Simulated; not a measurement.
# RbAlF4: a trial structure relaxed, part 3 of 3

Aim: relax RbAlF4 from this start, structure reported for this formula (P4/mbm, No. 127), and see where it ends.

DFT r2SCAN, scalar-relativistic, plane waves, PAW.

### 4 Relaxing cell and atoms

Input file input.yaml:

```yaml
crystal:
  lattice:
    - [5.1164685885, 0.0, 0.0]
    - [0.0, 5.1164685885, 0.0]
    - [0.0, 0.0, 6.2883234859]
  atoms:
    - { symbol: Rb, position: [0.0, 0.5, 0.5] }
    - { symbol: Rb, position: [0.5, 0.0, 0.5] }
    - { symbol: Al, position: [0.0, 0.0, 0.0] }
    - { symbol: Al, position: [0.5, 0.5, 0.0] }
    - { symbol: F, position: [0.2068663721, 0.7068663721, 0.0] }
    - { symbol: F, position: [0.2931336279, 0.2068663721, 0.0] }
    - { symbol: F, position: [0.7931336279, 0.2931336279, 0.0] }
    - { symbol: F, position: [0.7068663721, 0.7931336279, 0.0] }
    - { symbol: F, position: [0.0, 0.0, 0.2803935445] }
    - { symbol: F, position: [0.5, 0.5, 0.7196064555] }
    - { symbol: F, position: [0.0, 0.0, 0.7196064555] }
    - { symbol: F, position: [0.5, 0.5, 0.2803935445] }
basis:
  ecutwfc: 500
kpoints:
  mp_grid: { grid: [6, 6, 4] }
hamiltonian:
  xc: r2scan
scf:
  occupations: { method: gaussian, width: 0.02 }
output:
  forces: true
  stress: true
  eigenvalues: true
relax:
  adjacent_minimum: "off"
  f_tol: 0.01
  max_steps: 80
  cell: { stress_tol: 0.05 }
```

The run is started by

```bash
$ dft run input.yaml --threads 1 --pin off --max-ram 2560MiB --backend cpu --events-out ev --progress --plain --runs-dir out
```

The log of the run:

```text
Warning: RAYON_NUM_THREADS=1 ignored (pool sized by the plan → 1); use --threads N
Engine: dft, aarch64-unknown-linux-gnu
Pseudopotentials: kind: paw
Pseudopotential: Rb, paw, valence charge 9, recommended cutoff 500 eV (meta_gga), Rb.paw
Pseudopotential: Al, paw, valence charge 3, recommended cutoff 500 eV (meta_gga), Al.paw
Pseudopotential: F, paw, valence charge 7, recommended cutoff 500 eV (meta_gga), F.paw
Functional definition: r2SCAN
  parameter k0 = 0.174
  parameter k1 = 0.065
  parameter a1 = 4.9479
  exchange = r2scan_x(k0 = k0, k1 = k1, a1 = a1)
  correlation = r2scan_c
Crystal: 12 atoms, lattice volume = 164.617 Å³
Basis set: ecut = 500 eV, 4179 PW (Γ), exchange–correlation on 160×160×192 points (64 copies of the dense FFT grid, shifted against one another)
Bands: 52, of which v1, the nominal top of the filled ones, is band 40 counted from 1 (39 counted from 0)
Symmetry: 16 space group operations
Space group: P4/mbm (ITA 127), of the structure as read, at distance tolerance 5.5e-5 Å
k-points: 30 of 144
Non-local potential: Rb, projectors of the file, l = 0: 3, l = 1: 2, l = 2: 2
Non-local potential: Al, projectors of the file, l = 0: 2, l = 1: 2, l = 2: 1
Non-local potential: F, projectors of the file, l = 0: 2, l = 1: 2, l = 2: 1
PAW form: soft (Blöchl's): semilocal exchange-correlation on the pseudo side does not see the compensation charge
PAW frozen core: Rb, regenerated for the run's functional (the file was generated under x = pbe(κ = 0.804, μ = 0.2195149727645171), c = pbe(β = 0.06672455060314922))
PAW frozen core: Al, regenerated for the run's functional (the file was generated under x = pbe(κ = 0.804, μ = 0.2195149727645171), c = pbe(β = 0.06672455060314922))
PAW frozen core: F, regenerated for the run's functional (the file was generated under x = pbe(κ = 0.804, μ = 0.2195149727645171), c = pbe(β = 0.06672455060314922))
PAW one-centre angular grid: Rb, 302 points (default); XC on 160 Gauss nodes
PAW one-centre angular grid: Al, 302 points (default); XC on 160 Gauss nodes
PAW one-centre angular grid: F, 302 points (default); XC on 160 Gauss nodes
Initial density: superposition of atomic densities (neutral atoms: chi_scale 0, normalization atom), corrected by the library's trained network
Initial wavefunctions: pseudopotential atomic-orbital guess
Functional: x = r2scan, c = r2scan; τ floored in thin density (d = 2e-4 eV/Å³)
SCF iter   1: F=—  HF=-14135.218880 eV  |F-HF|=—  |Δ(HF+E_count)|=         —  Δρ=7.60e-3  dr2=8.24e-2  dr2_τ=3.58e-1  ethr=1.77e-3  ⟨swp⟩=7.9  Hψ=7444  notcnv=0  defer=19
preconditioner: auto → Resta (q_TF=auto, 2.419 Å⁻¹)  ε∞=2.7  [insulator: Δε(μ)=8.361 eV  Ē_g=20.043 eV  σ=0.020 eV  W_gap=1.00  n_scr=36 (ndim 8)  ℏωp=25.9 eV  f_vac=0.055  D(μ)=0.00/eV (n_scr^D=0)  ε∞_Penn≈2.7]
SCF iter   2: F=—  HF=-14135.498058 eV  |F-HF|=—  |Δ(HF+E_count)|=   2.79e-1  Δρ=3.77e-3  dr2=1.18e-2  dr2_τ=2.18e-3  ethr=1.03e-4  ⟨swp⟩=3.0  Hψ=3366  notcnv=0  defer=145
SCF iter   3: F=—  HF=-14135.496407 eV  |F-HF|=—  |Δ(HF+E_count)|=   1.65e-3  Δρ=1.27e-3  dr2=1.65e-3  dr2_τ=2.56e-4  ethr=1.48e-5  ⟨swp⟩=2.4  Hψ=2052  notcnv=0  defer=145
SCF iter   4: F=—  HF=-14135.496005 eV  |F-HF|=—  |Δ(HF+E_count)|=   4.02e-4  Δρ=2.40e-4  dr2=4.75e-5  dr2_τ=7.76e-6  ethr=2.06e-6  ⟨swp⟩=2.3  Hψ=2390  notcnv=0  defer=145
SCF iter   5: F=—  HF=-14135.495886 eV  |F-HF|=—  |Δ(HF+E_count)|=   1.19e-4  Δρ=1.12e-4  dr2=1.08e-5  dr2_τ=1.52e-6  ethr=5.93e-8  ⟨swp⟩=2.0  Hψ=2581  notcnv=0  defer=145
SCF iter   6: F=—  HF=-14135.495884 eV  |F-HF|=—  |Δ(HF+E_count)|=   2.32e-6  Δρ=1.55e-5  dr2=3.15e-7  dr2_τ=3.41e-8  ethr=1.35e-8  ⟨swp⟩=2.0  Hψ=2542  notcnv=0  defer=145
SCF iter   7: F=-14135.495884 eV  HF=-14135.495884 eV  |F-HF|=3.22e-8  |Δ(HF+E_count)|=   9.02e-8  Δρ=7.90e-6  dr2=8.51e-8  dr2_τ=5.65e-9  ethr=1.25e-10  ⟨swp⟩=11.9  Hψ=7667  notcnv=0
SCF 1 converged in 7 iterations: F = -14135.495884 eV  dr2 = 8.51e-8
relax step   1: F+E_penalty+E_count = -14135.49588389 eV  Δ(F+E_penalty+E_count) = +0.000e0 eV  max|allowed force component| = 5.912e-3 eV/Å  Δτ_max = 0.0000 Å  P = -0.053 GPa  Ω = 164.617 Å³  (7 SCF iters, dr2 threshold 1.00e-7 eV, accepted)
Crystal: 12 atoms, lattice volume = 164.468 Å³
Initial density: handed on by an earlier stage of this run
Initial wavefunctions: those handed on with the density
iter 1 solved again at ethr=2.30e-8 eV; its pass at ethr=3.10e-3 eV (dr2=1.84e-5 eV) is discarded
SCF iter   1: F=—  HF=-14135.495981 eV  |F-HF|=—  |Δ(HF+E_count)|=         —  Δρ=1.62e-4  dr2=1.58e-5  dr2_τ=9.78e-4  ethr=2.30e-8  ⟨swp⟩=2.3  Hψ=5975  notcnv=0
preconditioner: auto → Resta (q_TF=auto, 2.420 Å⁻¹)  ε∞=2.7  [insulator: Δε(μ)=8.186 eV  Ē_g=19.884 eV  σ=0.020 eV  W_gap=1.00  n_scr=36 (ndim 8)  ℏωp=25.9 eV  f_vac=0.057  D(μ)=0.00/eV (n_scr^D=0)  ε∞_Penn≈2.7]
SCF iter   2: F=—  HF=-14135.496192 eV  |F-HF|=—  |Δ(HF+E_count)|=   2.11e-4  Δρ=7.44e-5  dr2=4.84e-6  dr2_τ=7.74e-7  ethr=1.97e-8  ⟨swp⟩=2.0  Hψ=3010  notcnv=0
SCF iter   3: F=—  HF=-14135.496063 eV  |F-HF|=—  |Δ(HF+E_count)|=   1.29e-4  Δρ=2.10e-5  dr2=6.55e-7  dr2_τ=9.34e-8  ethr=6.05e-9  ⟨swp⟩=2.7  Hψ=2714  notcnv=0
SCF iter   4: F=—  HF=-14135.496063 eV  |F-HF|=—  |Δ(HF+E_count)|=   5.09e-8  Δρ=9.80e-6  dr2=7.74e-8  dr2_τ=9.09e-9  ethr=8.18e-10  ⟨swp⟩=2.2  Hψ=2422  notcnv=0
SCF iter   5: F=—  HF=-14135.496063 eV  |F-HF|=—  |Δ(HF+E_count)|=   2.12e-8  Δρ=4.44e-6  dr2=1.82e-8  dr2_τ=2.08e-9  ethr=9.67e-11  ⟨swp⟩=2.0  Hψ=2303  notcnv=0
SCF iter   6: F=-14135.496063 eV  HF=-14135.496063 eV  |F-HF|=4.18e-11  |Δ(HF+E_count)|=   1.42e-9  Δρ=6.57e-7  dr2=3.00e-10  dr2_τ=3.53e-11  ethr=1.54e-11  ⟨swp⟩=5.6  Hψ=5965  notcnv=0
SCF 2 converged in 6 iterations: F = -14135.496063 eV  dr2 = 3.00e-10
relax step   2: F+E_penalty+E_count = -14135.49606318 eV  Δ(F+E_penalty+E_count) = -1.793e-4 eV  max|allowed force component| = 7.510e-3 eV/Å  Δτ_max = 0.0018 Å  P = -0.015 GPa  Ω = 164.468 Å³  energy of the carried Pulay correction = +1.036e-4 eV  (6 SCF iters, dr2 threshold 1.24e-8 eV, accepted)
Initial wavefunctions: pseudopotential atomic-orbital guess (no wavefunctions were taken with the density)
iter 1 solved again at ethr=1.42e-7 eV; its pass at ethr=3.10e-3 eV (dr2=1.14e-4 eV) is discarded
SCF iter   1: F=—  HF=-14135.496073 eV  |F-HF|=—  |Δ(HF+E_count)|=         —  Δρ=4.98e-6  dr2=4.71e-9  dr2_τ=1.37e-8  ethr=1.42e-7  ⟨swp⟩=3.8  Hψ=12287  notcnv=0
eigensolver tolerance schedule: the retry pair's looser diagonalisation over-reported the residual by 24132.82 of it (diagonalisation noise at an unbounded share of the residual, at the tolerance the schedule requests for it); recorded, not acted on — ethr = c·dr2/N_el stays at c = 1.0e-1
preconditioner: auto → Resta (q_TF=auto, 2.420 Å⁻¹)  ε∞=2.7  [insulator: Δε(μ)=8.185 eV  Ē_g=19.883 eV  σ=0.020 eV  W_gap=1.00  n_scr=36 (ndim 8)  ℏωp=25.9 eV  f_vac=0.057  D(μ)=0.00/eV (n_scr^D=0)  ε∞_Penn≈2.7]
SCF iter   2: F=—  HF=-14135.495940 eV  |F-HF|=—  |Δ(HF+E_count)|=   1.33e-4  Δρ=2.36e-6  dr2=1.82e-9  dr2_τ=1.65e-9  ethr=5.89e-12  ⟨swp⟩=3.9  Hψ=3725  notcnv=0
SCF iter   3: F=—  HF=-14135.495940 eV  |F-HF|=—  |Δ(HF+E_count)|=   1.41e-9  Δρ=1.09e-6  dr2=2.18e-10  dr2_τ=4.03e-10  ethr=2.27e-12  ⟨swp⟩=2.0  Hψ=2579  notcnv=0
SCF iter   4: F=-14135.495940 eV  HF=-14135.495940 eV  |F-HF|=5.46e-12  |Δ(HF+E_count)|=  5.09e-10  Δρ=2.03e-7  dr2=2.61e-11  dr2_τ=6.43e-12  ethr=1.00e-12  ⟨swp⟩=6.2  Hψ=5997  notcnv=0
SCF 3 converged in 4 iterations: F = -14135.495940 eV  dr2 = 2.61e-11
relax step   3: F+E_penalty+E_count = -14135.49594023 eV  Δ(F+E_penalty+E_count) = +1.229e-4 eV  max|allowed force component| = 7.502e-3 eV/Å  Δτ_max = 0.0000 Å  P = -0.014 GPa  Ω = 164.468 Å³  stress off target by 2.53e-2 GPa  SCF on the basis re-selected at this cell (its energy is not comparable with the rows above)  (4 SCF iters)
basis re-selected at this cell: Δ(F+E_penalty+E_count) = +1.229e-4 eV, ΔP = +0.001 GPa vs the last step (what re-selecting the basis moved, of the pressure what is left beyond the Pulay correction that the steps carried, after the strain that the cell walked since its last selection, with what the two solves' SCF thresholds leave and, on support functions, any second-order correction that the steps lacked; it is no measure of the basis error at this ecutwfc). This SCF's stress stands 2.53e-2 GPa from its target on what of the cell is left free (relax.cell.stress_tol is 5.00e-2 GPa) and its largest allowed force component is 7.50e-3 eV/Å (relax.f_tol is 1.00e-2 eV/Å): within both
SCF converged after 4 iterations
Free energy (F): -14135.495940 eV
Harris-Foulkes:  -14135.495940 eV  (|F-HF|=5.46e-12)
Internal energy: -14135.495940 eV  (E = F + TS)
E sigma→0 (E₀):  -14135.495940 eV
Fermi energy:    5.641457 eV
--- Per-component energies (eV) ---
  E_band       = -484.856317
  E_kinetic    = 2119.598608
  E_local      = -5993.785033  (includes V_loc(G=0)·N_el)
  E_nonlocal   = 943.413963
  E_hartree    = 2151.711964
  E_xc         = -964.819148
  E_vxc        = -1305.710346  (∫ρ·V_xc dr)
  E_paw        = -7842.582388  (= ΣΔE_a)
  E_vpaw       = -640.273938  (= ΣTr[D̂ρ^β])
  E_aug_tail   = 0.008174  (compensation charges beyond the density's cutoff)
  E_vtau       = 88.468661  (kinetic-family band-sum trace: ∫τ·v_τ [+ j·A + Jᵃ·Aᵃ] dr)
  E_ewald      = -4548.376876
  E_core_change = -0.665203  (= ΣΔE_core)
  E_smearing   = -0.000000  (= −TS)
  E_closure    = 0.000000  (closes the sum)
  Σ components = -14135.495940   (vs F -14135.495940, Δ=0.00e0)
--- Forces (eV/Å), atoms counted from 1 ---
  atom   1  Rb    -0.00000000     0.00000000     0.00000000
  atom   2  Rb    -0.00000000     0.00000000     0.00000000
  atom   3  Al     0.00000000     0.00000000     0.00000000
  atom   4  Al     0.00000000     0.00000000     0.00000000
  atom   5  F     -0.00557976    -0.00557976     0.00000000
  atom   6  F      0.00557976    -0.00557976     0.00000000
  atom   7  F      0.00557976     0.00557976     0.00000000
  atom   8  F     -0.00557976     0.00557976     0.00000000
  atom   9  F      0.00000000     0.00000000    -0.00750225
  atom  10  F     -0.00000000     0.00000000     0.00750225
  atom  11  F      0.00000000     0.00000000     0.00750225
  atom  12  F     -0.00000000     0.00000000    -0.00750225
  max |Σ_I F_I| component: 3.48e-18 eV/Å
--- Stress (GPa, compression-positive) ---
       -0.008739       0.000000       0.000000
        0.000000      -0.008739       0.000000
        0.000000       0.000000      -0.025305
  P = ⅓ Tr σ = -0.0143 GPa (-0.143 kbar)
--- Band table (eV; the first three rows and the last of 30) ---
  k-point 0: bands = ["-21.7500", "-21.4908", "-21.1712", "-20.4843", "-20.4843", "-20.1407", "-19.4715", "-19.3424", "-19.2832", "-19.2271", "-5.6501", "-5.6501", "-5.1878", "-5.0103", "-4.8491", "-4.8491", "-4.5747", "-2.9571", "-2.9571", "-1.8825", "-1.4952", "-1.2067", "-1.1213", "-1.1213", "-1.1058", "-0.3324", "-0.0643", "0.1798", "0.3862", "0.3862", "0.6982", "0.6982", "0.7941", "0.7941", "0.8774", "0.9116", "1.1260", "1.1260", "1.4300", "1.4300", "9.7338", "11.3895", "12.4825", "13.2084", "13.5995", "14.1758", "14.1758", "14.5492", "14.8618", "15.8717", "15.8717", "16.1707"]
  k-point 1: bands = ["-21.7346", "-21.4906", "-21.1924", "-20.4842", "-20.4842", "-20.1409", "-19.4448", "-19.3476", "-19.3111", "-19.2158", "-5.6586", "-5.6586", "-5.1795", "-5.0179", "-4.8446", "-4.8446", "-4.5345", "-2.9718", "-2.9718", "-1.8600", "-1.7179", "-1.1058", "-1.0309", "-1.0309", "-0.8259", "-0.6926", "0.1711", "0.2631", "0.3564", "0.3564", "0.6434", "0.6668", "0.6668", "0.7409", "0.7409", "0.9104", "1.0985", "1.0985", "1.4977", "1.4977", "10.1917", "11.4191", "12.3511", "13.1711", "13.3890", "13.5063", "13.9898", "13.9898", "15.7013", "16.2559", "16.2559", "16.3476"]
  k-point 2: bands = ["-21.7181", "-21.4904", "-21.2148", "-20.4842", "-20.4842", "-20.1412", "-19.3871", "-19.3701", "-19.3519", "-19.2054", "-5.6671", "-5.6671", "-5.1709", "-5.0255", "-4.8400", "-4.8400", "-4.4927", "-2.9864", "-2.9864", "-1.8373", "-1.8360", "-1.1058", "-0.9273", "-0.9273", "-0.8980", "-0.4319", "0.1623", "0.2863", "0.2966", "0.2966", "0.4340", "0.5788", "0.5788", "0.7821", "0.7821", "0.9166", "1.0659", "1.0659", "1.5491", "1.5491", "11.2990", "11.3545", "11.4443", "13.1343", "13.1708", "13.2209", "13.8452", "13.8452", "16.0284", "16.3331", "16.3331", "16.5015"]
  k-point 29: bands = ["-21.5729", "-21.5729", "-20.6877", "-20.6877", "-20.5448", "-20.5448", "-19.4238", "-19.4238", "-19.2409", "-19.2409", "-5.6388", "-5.6388", "-5.2139", "-5.2139", "-4.6802", "-4.6802", "-3.2209", "-3.2209", "-2.5660", "-2.5660", "-1.2547", "-1.2547", "-1.2083", "-1.2083", "-0.6636", "-0.6636", "-0.0307", "-0.0307", "0.2475", "0.2475", "0.4748", "0.4748", "0.5952", "0.5952", "0.8418", "0.8418", "1.1264", "1.1264", "1.3086", "1.3086", "12.2140", "12.2140", "12.2296", "12.2296", "13.5280", "13.5280", "14.4969", "14.4969", "15.4083", "15.4083", "15.6182", "15.6182"]
--- Relaxed structure (2 steps of the walk, 2 accepted, 1 SCFs on fresh bases) ---
  F+E_penalty+E_count = -14135.49594023 eV   max|allowed force component| = 7.502e-3 eV/Å   (the final SCF, on the basis selected at the relaxed cell)
  cell:  # Å, volume = 164.4675 Å³
    - [5.115320257283164, 2.2474790104040247e-35, 0.0]
    - [2.2474790104040247e-35, 5.115320257283164, 0.0]
    - [0.0, 0.0, 6.285422900505334]
  atoms:
    - { symbol: Rb, position: [-7.063479779278533e-21, 0.5, 0.49999999999999994] }
    - { symbol: Rb, position: [0.5, -3.531739889639262e-21, 0.49999999999999994] }
    - { symbol: Al, position: [-7.063479779278524e-21, -3.531739889639267e-21, 2.8735856621576948e-21] }
    - { symbol: Al, position: [0.5, 0.5, 2.8735856621576948e-21] }
    - { symbol: F, position: [0.20661776369557078, 0.7066177636955708, 2.8735856621576948e-21] }
    - { symbol: F, position: [0.2933822363044293, 0.20661776369557078, 2.8735856621576948e-21] }
    - { symbol: F, position: [0.7933822363044293, 0.2933822363044293, 2.8735856621576948e-21] }
    - { symbol: F, position: [0.7066177636955708, 0.7933822363044293, 2.8735856621576948e-21] }
    - { symbol: F, position: [-7.063479779278527e-21, -3.5317398896392656e-21, 0.2805010509764636] }
    - { symbol: F, position: [0.5, 0.5, 0.7194989490235363] }
    - { symbol: F, position: [-7.063479779278527e-21, -3.5317398896392656e-21, 0.7194989490235363] }
    - { symbol: F, position: [0.5, 0.5, 0.2805010509764636] }
```

Wall time 91 s (1 thread of Arm Neoverse V2, shared host); peak memory 0.84 GiB.

Step by step:

| step | E - E(step 1) (eV/cell) | largest force component (eV/Å) | pressure (GPa) | volume (Å³) |
| --- | --- | --- | --- | --- |
| 1 | 0.0000 | 0.0059 | -0.05 | 164.62 |
| 2 | -0.0002 | 0.0075 | -0.01 | 164.47 |
| 3 | -0.0001 | 0.0075 | -0.01 | 164.47 |

Step 1 is the start. Step 3 repeats the geometry before it on a plane-wave basis chosen anew for that cell, so its energy need not be comparable with the rows above.

|  | before | after | change |
| --- | --- | --- | --- |
| a (Å) | 5.116 | 5.115 | 0.0 % |
| b (Å) | 5.116 | 5.115 | 0.0 % |
| c (Å) | 6.288 | 6.285 | 0.0 % |
| volume (Å³/atom) | 13.72 | 13.71 | -0.1 % |
| shortest distance (Å) | 1.763 | 1.763 | 0.0 % |
| space group (0.01 Å) | P4/mbm | P4/mbm | same |

The run keeps the 16 symmetry operations of the start, so it could not have lowered the symmetry.

### 5 Changing settings: occupations.method tetrahedron_uncorrected, width left out

Input file input.yaml:

```yaml
crystal:
  lattice:
    - [5.1153202573, 0.0, 0.0]
    - [0.0, 5.1153202573, 0.0]
    - [0.0, 0.0, 6.2854229005]
  atoms:
    - { symbol: Rb, position: [0.0, 0.5, 0.5] }
    - { symbol: Rb, position: [0.5, 0.0, 0.5] }
    - { symbol: Al, position: [0.0, 0.0, 0.0] }
    - { symbol: Al, position: [0.5, 0.5, 0.0] }
    - { symbol: F, position: [0.2066177637, 0.7066177637, 0.0] }
    - { symbol: F, position: [0.2933822363, 0.2066177637, 0.0] }
    - { symbol: F, position: [0.7933822363, 0.2933822363, 0.0] }
    - { symbol: F, position: [0.7066177637, 0.7933822363, 0.0] }
    - { symbol: F, position: [0.0, 0.0, 0.280501051] }
    - { symbol: F, position: [0.5, 0.5, 0.719498949] }
    - { symbol: F, position: [0.0, 0.0, 0.719498949] }
    - { symbol: F, position: [0.5, 0.5, 0.280501051] }
basis:
  ecutwfc: 500
kpoints:
  mp_grid: { grid: [6, 6, 4] }
hamiltonian:
  xc: r2scan
scf:
  occupations: { method: tetrahedron_uncorrected }
output:
  forces: true
  eigenvalues: true
  stress: true
```

The run is started by

```bash
$ dft run input.yaml --threads 1 --pin off --max-ram 2560MiB --backend cpu --events-out ev --progress --plain --runs-dir out
```

The log of the run, shortened:

```text
Warning: RAYON_NUM_THREADS=1 ignored (pool sized by the plan → 1); use --threads N
band count auto-derived: 53 (N_el = 80.0; filled up to band 40; 52 by the electrons, moments and atoms)
[...]
Pseudopotentials: kind: paw
Pseudopotential: Rb, paw, valence charge 9, recommended cutoff 500 eV (meta_gga), Rb.paw
Pseudopotential: Al, paw, valence charge 3, recommended cutoff 500 eV (meta_gga), Al.paw
[...]
  atom   5  F     -0.00558117    -0.00558117    -0.00000000
  atom   6  F      0.00558117    -0.00558117     0.00000000
  atom   7  F      0.00558117     0.00558117     0.00000000
  atom   8  F     -0.00558117     0.00558117     0.00000000
[...]
--- Stress (GPa, compression-positive) ---
       -0.008555       0.000000       0.000000
        0.000000      -0.008555       0.000000
        0.000000       0.000000      -0.025456
  P = ⅓ Tr σ = -0.0142 GPa (-0.142 kbar)
--- Band table (eV; the first three rows and the last of 30) ---
[...]
```

It took 29 s on 1 thread of Arm Neoverse V2, shared host; peak memory 0.82 GiB.

| run | ending | energy change | pressure (GPa) | gap (eV) | force (eV/Å) | cycles | time |
| --- | --- | --- | --- | --- | --- | --- | --- |
| step 4 | converged | 0 | 0.0 | 8.18 | 0.01 | - | 91 s |
| variant | converged | 0.0 meV/atom (σ→0) | 0.0 | 8.18 | 0.01 | 7 | 29 s |

The changed input (smearing) leaves the energy the same to the digits printed.

### 6 Results

This closing draws on all 3 parts. Changes of volume or cell count from the first structure of part 1.

Formation energies count from the elements, computed with the same settings in runs not shown here.

```
                          quantity                                                                      value
                              cell  a = 5.115 Å, b = 5.115 Å, c = 6.285 Å, α = 90.00°, β = 90.00°, γ = 90.00°
                       space group                                                           P4/mbm (No. 127)
                            volume                                                              13.71 Å³/atom
                   gap on the mesh                                                                    8.18 eV
formation energy from the elements                                                             -3.653 eV/atom
```

The space group stayed P4/mbm, and from the first guess the volume went from 13.75 to 13.71 Å³/atom. With -3.65 eV/atom it lies under the elements, which doesn't yet make it stable against other compounds of them.

These are semilocal Kohn-Sham gaps, which aren't the measured quantity. Such gaps usually fall short of the measured ones.
